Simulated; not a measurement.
**FH2SeSn radical: a spread of methods and bases**

How do the results and run time of FH2SeSn radical respond when the settings are drawn wide?

Method: the settings change from run to run; program: unnamed code, Gaussian basis.

## 1. The geometry

An earlier PBE0-D4 in a triple-zeta def2 set relaxation fixed the geometry. Sn takes a core potential in def2 sets; no spin-orbit term is included.

SMILES `[F][SnH][SeH]`, 5 atoms, charge 0, spin multiplicity 2.

Atoms are counted from 1 here; the program's logs count them from 0.

Bond lengths: F1–Sn2 1.934 Å, Sn2–Se3 2.544 Å, Sn2–H4 1.740 Å, Se3–H5 1.469 Å. Angles: F1–Sn2–Se3 104.8°, F1–Sn2–H4 104.2°, Se3–Sn2–H4 108.9°, Sn2–Se3–H5 90.1°.

Coordinates:

```
atom    x (Å)    y (Å)    z (Å)
  F1  -1.1477  -0.5837   1.3954
 Sn2  -0.8272  -0.0815  -0.4449
 Se3   1.5763   0.7507  -0.4810
  H4  -0.9160  -1.5828  -1.3191
  H5   1.3646   1.4234   0.8082
```

## 2. r2SCAN/def2-SVPD

This run has D4 dispersion.

in.yaml

```yaml
crystal:
  periodic: [false, false, false]
  atoms:
    - {symbol: F, position_ang: [-1.147652, -0.583685, 1.395437]}
    - {symbol: Sn, position_ang: [-0.827205, -0.081452, -0.444933]}
    - {symbol: Se, position_ang: [1.576251, 0.750718, -0.480974]}
    - {symbol: H, position_ang: [-0.915955, -1.582802, -1.319064]}
    - {symbol: H, position_ang: [1.364562, 1.423421, 0.808234]}
basis:
  gaussian: {orbitals: def2-SVPD}
magnetization: {spin_polarized: true, initial_magnetization: 1}
hamiltonian: {xc: {name: r2SCAN}, dispersion: d4}
output: {forces: true}
```

Launch:

```sh
dft run in.yaml --threads 2 --pin off --events-out ev --progress --plain --max-ram 22528MiB --backend cpu
```

The program printed:

```text
Functional definition: r2SCAN
  name "r2SCAN"
  cite "Furness, Kaplan, Ning, Perdew & Sun, J. Phys. Chem. Lett. 11, 8208 (2020) doi:10.1021/acs.jpclett.0c02405"
  cite "Furness, Kaplan, Ning, Perdew & Sun, J. Phys. Chem. Lett. 11, 9248 (2020) doi:10.1021/acs.jpclett.0c03077"
  parent r2scan
  parameter k0 = 0.174
  parameter k1 = 0.065
  parameter a1 = 4.9479
  exchange = r2scan_x(k0 = k0, k1 = k1, a1 = a1)
  correlation = r2scan_c
1117 factors; their error is unknown
mean field evaluation 1: about -73919.2013 eV, gradient 2.9e1 eV
mean field evaluation 2: about -73874.7109 eV, gradient 1.1e2 eV
mean field evaluation 4: about -73921.6906 eV, gradient 1.0e1 eV
mean field evaluation 8: about -73922.3246 eV, gradient 1.1e-1 eV
mean field evaluation 16: about -73922.3078 eV, gradient 4.6e-4 eV
mean field -73922.30777610 eV, -2716.5947044318 hartree, gradient 3.8e-5 eV, S^2 0.756054; 0 other end points of the search recorded, 0 dependent functions left out
the calculation of the forces begins
reference -73922.30780655 eV, -2716.5947055509 hartree; 34, 33 occupied and 78, 79 virtual orbitals, 1117 factors
Total energy: -73922.33083183 eV, -2716.5955517143 hartree
Atom 0 at    -1.147652    -0.583685     1.395437 Å, force    -0.121595    -0.238931     0.841380 eV/Å
Atom 1 at    -0.827205    -0.081452    -0.444933 Å, force    -0.150287     0.287763    -0.807012 eV/Å
Atom 2 at     1.576251     0.750718    -0.480974 Å, force     0.262090     0.038509    -0.058056 eV/Å
Atom 3 at    -0.915955    -1.582802    -1.319064 Å, force     0.015854    -0.117763    -0.044969 eV/Å
Atom 4 at     1.364562     1.423421     0.808234 Å, force    -0.006062     0.030422     0.068658 eV/Å
Dipole moment:    -0.053384     0.170890    -0.400447 e Å
```

It took 5.5 s on 2 threads of AMD EPYC 7R13, shared host.

Largest force 0.883 eV/Å, dipole 2.11 D, ⟨S²⟩ 0.756.

## 3. revPBE/def2-TZVPP

Set apart from the defaults: multiplicity 4, atoms shaken by 0.08 Å, density fitting with def2-universal-jkfit, a grid of angular degree 23, high accuracy.

in.yaml

```yaml
crystal:
  periodic: [false, false, false]
  atoms:
    - {symbol: F, position_ang: [-1.186928, -0.646795, 1.363927]}
    - {symbol: Sn, position_ang: [-0.956845, -0.059504, -0.536156]}
    - {symbol: Se, position_ang: [1.528376, 0.785670, -0.567464]}
    - {symbol: H, position_ang: [-1.078013, -1.808787, -1.398493]}
    - {symbol: H, position_ang: [1.435082, 1.495827, 0.846673]}
basis:
  gaussian: {orbitals: def2-TZVPP, fitting: {mean_field: def2-universal-jkfit}, final_grid: {core_spheres: 8, valence_spheres: 7, degree: 23}}
magnetization: {spin_polarized: true, initial_magnetization: 3}
hamiltonian: {xc: {name: revPBE}}
accuracy: high
output: {forces: true}
```

The command is unchanged.

The program printed:

```text
Functional definition: revPBE
  name "revPBE"
  cite "Zhang & Yang, Phys. Rev. Lett. 80, 890 (1998) doi:10.1103/PhysRevLett.80.890"
  cite "Perdew, Burke & Ernzerhof, Phys. Rev. Lett. 77, 3865 (1996) doi:10.1103/PhysRevLett.77.3865"
  parameter kappa = 1.245
  parameter beta = 0.06672455060314922
  exchange = pbe_x(kappa = kappa, mu = beta*pi^2/3)
  correlation = pbe_c(beta = beta)
597 factors; integrals over basis functions are off by at most 1.6e0 eV
mean field evaluation 1: about -73919.1060 eV, gradient 3.4e1 eV
mean field evaluation 2: about -73748.9859 eV, gradient 1.7e2 eV
mean field evaluation 4: about -73907.6438 eV, gradient 4.9e1 eV
mean field evaluation 8: about -73923.3309 eV, gradient 1.1e0 eV
mean field evaluation 16: about -73923.3394 eV, gradient 2.2e-3 eV
mean field evaluation 32: about -73922.5214 eV, gradient 6.4e0 eV
mean field evaluation 64: about -73919.9981 eV, gradient 5.9e0 eV
mean field -73923.33942164 eV, -2716.6326167061 hartree, gradient 3.0e-8 eV, S^2 3.758007; 8 other end points of the search recorded, 0 dependent functions left out
the calculation of the forces begins
reference -73923.33942678 eV, -2716.6326168950 hartree; 35, 32 occupied and 122, 125 virtual orbitals, 597 factors
Total energy: -73923.33942678 eV, -2716.6326168950 hartree
Atom 0 at    -1.186928    -0.646795     1.363927 Å, force     0.346127     0.063573    -0.111788 eV/Å
Atom 1 at    -0.956845    -0.059504    -0.536156 Å, force    -0.811696    -1.515647    -1.339946 eV/Å
Atom 2 at     1.528376     0.785670    -0.567464 Å, force    -0.044516    -0.415311    -0.764305 eV/Å
Atom 3 at    -1.078013    -1.808787    -1.398493 Å, force    -0.235065     0.831896     0.610670 eV/Å
Atom 4 at     1.435082     1.495827     0.846673 Å, force     0.745149     1.035488     1.605368 eV/Å
Dipole moment:     0.159639     0.315858    -0.447339 e Å
```

It took 7 s on 2 threads of AMD EPYC 7R13, shared host.

Largest force 2.180 eV/Å, dipole 2.74 D, ⟨S²⟩ 3.758.

## 4. PBE-QIDH/def2-SVPD

in.yaml

```yaml
crystal:
  periodic: [false, false, false]
  atoms:
    - {symbol: F, position_ang: [-1.147652, -0.583685, 1.395437]}
    - {symbol: Sn, position_ang: [-0.827205, -0.081452, -0.444933]}
    - {symbol: Se, position_ang: [1.576251, 0.750718, -0.480974]}
    - {symbol: H, position_ang: [-0.915955, -1.582802, -1.319064]}
    - {symbol: H, position_ang: [1.364562, 1.423421, 0.808234]}
basis:
  gaussian: {orbitals: def2-SVPD}
magnetization: {spin_polarized: true, initial_magnetization: 1}
hamiltonian: {xc: {name: PBE-QIDH}}
```

Same command.

The program printed:

```text
Functional definition: PBE-QIDH
  name "PBE-QIDH"
  cite "Brémond, Sancho-García, Pérez-Jiménez & Adamo, J. Chem. Phys. 141, 031101 (2014) doi:10.1063/1.4890314"
  cite "Perdew, Burke & Ernzerhof, Phys. Rev. Lett. 77, 3865 (1996) doi:10.1103/PhysRevLett.77.3865"
  parameter a = 3^(-1/3)
  parameter c = 1/3
  exchange = (1 - a)*pbe_x + a*exact_x
  correlation = (1 - c)*pbe_c + c*(mp2_os + mp2_ss)
1196 factors; integrals over basis functions are off by at most 9.7e-4 eV
mean field evaluation 1: about -73885.7560 eV, gradient 2.4e1 eV
mean field evaluation 2: about -73885.7881 eV, gradient 2.4e1 eV
mean field evaluation 4: about -73888.2023 eV, gradient 1.6e0 eV
mean field evaluation 8: about -73888.2513 eV, gradient 1.3e-1 eV
mean field evaluation 16: about -73888.2519 eV, gradient 4.7e-4 eV
mean field -73888.25191006 eV, -2715.3431744387 hartree, gradient 5.9e-6 eV, S^2 0.760878; 0 other end points of the search recorded, 0 dependent functions left out
14 core orbitals not correlated: weight in the atoms' cores, before any rotation towards them, 1.000 or more for the frozen orbitals, at most 0.000 for the correlated occupied ones
reference -73888.25192738 eV, -2715.3431750753 hartree; 20, 19 occupied and 78, 79 virtual orbitals, 1196 factors
second order -16.76988480 eV of doubles, -0.00000000 eV of singles
Total energy: -73893.84188898 eV, -2715.5486023751 hartree
```

It took 4 s on 2 threads of AMD EPYC 7R13, shared host.

⟨S²⟩ 0.761.

## 5. wB97X-V/x2c-TZVPPall

Set apart from the defaults: atoms shaken by 0.15 Å.

in.yaml

```yaml
crystal:
  periodic: [false, false, false]
  atoms:
    - {symbol: F, position_ang: [-0.989791, -0.445812, 1.533377]}
    - {symbol: Sn, position_ang: [-1.026235, -0.071439, -0.562207]}
    - {symbol: Se, position_ang: [1.705506, 0.890022, -0.461162]}
    - {symbol: H, position_ang: [-0.775925, -1.683715, -1.336597]}
    - {symbol: H, position_ang: [1.370241, 1.389633, 0.852863]}
basis:
  gaussian: {orbitals: x2c-TZVPPall}
magnetization: {spin_polarized: true, initial_magnetization: 1}
hamiltonian: {xc: {name: wB97X-V}}
output: {forces: true}
```

Same command.

The program printed:

```text
Functional definition: wB97X-V
  name "wB97X-V"
  cite "Mardirossian & Head-Gordon, Phys. Chem. Chem. Phys. 16, 9904 (2014) doi:10.1039/C3CP54374A"
  cite "Becke, J. Chem. Phys. 107, 8554 (1997) doi:10.1063/1.475007"
  cite "Vydrov & Van Voorhis, J. Chem. Phys. 133, 244103 (2010) doi:10.1063/1.3521275"
  parameter omega = 0.3/bohr
  parameter cx = 0.167
  parameter cx1 = 0.603
  parameter cx2 = 1.194
  parameter css0 = 0.556
  parameter css1 = -0.257
  parameter cos0 = 1.219
  parameter cos1 = -1.850
  parameter b = 6.0
  parameter c = 0.01
  exchange = spin_sum(e_x_unif_sr(omega)*poly(b97_u_x, 1 - cx, cx1, cx2)) + cx*exact_x_sr(omega) + exact_x_lr(omega)
  correlation = spin_sum(e_c_pw_same_spin*poly(b97_u_same, css0, css1))
      + integral(e_c_pw_opposite_spin*poly(b97_u_opposite, cos0, cos1)) + vv10(b, c)
1252 factors; integrals over basis functions are off by at most 1.1e-3 eV
213 factors; integrals over basis functions are off by at most 2.0e-5 eV
mean field evaluation 1: about -236930.7351 eV, gradient 3.0e1 eV
mean field evaluation 2: about -236925.6678 eV, gradient 5.4e1 eV
mean field evaluation 4: about -236934.4558 eV, gradient 2.0e0 eV
mean field evaluation 8: about -236934.5146 eV, gradient 3.4e-1 eV
mean field evaluation 16: about -236934.5245 eV, gradient 1.7e-2 eV
mean field evaluation 32: about -236934.5245 eV, gradient 6.2e-5 eV
mean field -236934.52454481 eV, -8707.1831770327 hartree, gradient 1.9e-5 eV, S^2 0.782365; 4 other end points of the search recorded, 0 dependent functions left out
the calculation of the forces begins
reference -236934.52454342 eV, -8707.1831769819 hartree; 48, 47 occupied and 119, 120 virtual orbitals, 1252 factors
Total energy: -236934.52454342 eV, -8707.1831769819 hartree
Relativity: scalar
Atom 0 at    -0.989791    -0.445812     1.533377 Å, force    -0.268252     0.344289    -2.597135 eV/Å
Atom 1 at    -1.026235    -0.071439    -0.562207 Å, force     2.215697    -0.446782     2.370520 eV/Å
Atom 2 at     1.705506     0.890022    -0.461162 Å, force    -1.601220    -0.511207    -0.553839 eV/Å
Atom 3 at    -0.775925    -1.683715    -1.336597 Å, force    -0.303664     0.511825     0.378238 eV/Å
Atom 4 at     1.370241     1.389633     0.852863 Å, force    -0.042561     0.101875     0.402216 eV/Å
Dipole moment:    -0.284646     0.138179    -0.634295 e Å
```

Run time: 30 s. Hardware: 2 threads of AMD EPYC 7R13, shared host; peak memory 0.95 GiB.

Largest force 3.275 eV/Å, dipole 3.40 D, ⟨S²⟩ 0.782.

## 6. PBE-QIDH/def2-mTZVP

This run has multiplicity 4, atoms shaken by 0.15 Å.

in.yaml

```yaml
crystal:
  periodic: [false, false, false]
  atoms:
    - {symbol: F, position_ang: [-1.274447, -0.593443, 1.419985]}
    - {symbol: Sn, position_ang: [-0.606373, -0.025674, -0.334563]}
    - {symbol: Se, position_ang: [1.455362, 0.950132, -0.452929]}
    - {symbol: H, position_ang: [-1.272553, -1.660407, -1.585886]}
    - {symbol: H, position_ang: [1.314927, 1.301889, 1.045602]}
basis:
  gaussian: {orbitals: def2-mTZVP}
magnetization: {spin_polarized: true, initial_magnetization: 3}
hamiltonian: {xc: {name: PBE-QIDH}}
output: {forces: true}
```

Launched as before.

The program printed:

```text
Functional definition: PBE-QIDH
  name "PBE-QIDH"
  cite "Brémond, Sancho-García, Pérez-Jiménez & Adamo, J. Chem. Phys. 141, 031101 (2014) doi:10.1063/1.4890314"
  cite "Perdew, Burke & Ernzerhof, Phys. Rev. Lett. 77, 3865 (1996) doi:10.1103/PhysRevLett.77.3865"
  parameter a = 3^(-1/3)
  parameter c = 1/3
  exchange = (1 - a)*pbe_x + a*exact_x
  correlation = (1 - c)*pbe_c + c*(mp2_os + mp2_ss)
976 factors; integrals over basis functions are off by at most 4.1e-4 eV
mean field evaluation 1: about -73888.7767 eV, gradient 2.8e1 eV
mean field evaluation 2: about -73888.8303 eV, gradient 2.8e1 eV
mean field evaluation 4: about -73892.3280 eV, gradient 5.2e0 eV
mean field evaluation 8: about -73892.6336 eV, gradient 9.7e-1 eV
mean field evaluation 16: about -73892.7057 eV, gradient 1.3e-1 eV
mean field evaluation 32: about -73893.4518 eV, gradient 4.2e-1 eV
mean field -73893.45818787 eV, -2715.5345016192 hartree, gradient 3.8e-6 eV, S^2 3.759075; 4 other end points of the search recorded, 0 dependent functions left out
14 core orbitals not correlated: weight in the atoms' cores, before any rotation towards them, 1.000 or more for the frozen orbitals, at most 0.000 for the correlated occupied ones
reference -73893.45820240 eV, -2715.5345021534 hartree; 21, 18 occupied and 62, 65 virtual orbitals, 976 factors
second order -16.62370887 eV of doubles, -0.00000000 eV of singles
the calculation of the forces begins
Total energy: -73898.99943869 eV, -2715.7381388311 hartree
Atom 0 at    -1.274447    -0.593443     1.419985 Å, force     0.004567     0.170794    -0.071006 eV/Å
Atom 1 at    -0.606373    -0.025674    -0.334563 Å, force    -3.180854    -0.788898     1.712635 eV/Å
Atom 2 at     1.455362     0.950132    -0.452929 Å, force     4.341732     2.700786     1.241315 eV/Å
Atom 3 at    -1.272553    -1.660407    -1.585886 Å, force    -1.343204    -2.014747    -1.682147 eV/Å
Atom 4 at     1.314927     1.301889     1.045602 Å, force     0.177760    -0.067935    -1.200797 eV/Å
Dipole moment:     0.186672     0.170265    -0.435749 e Å
```

Wall time 14 s (2 threads of AMD EPYC 7R13, shared host).

Largest force 5.262 eV/Å, dipole 2.42 D, ⟨S²⟩ 3.759.

(Continued in part 2 of 2.)
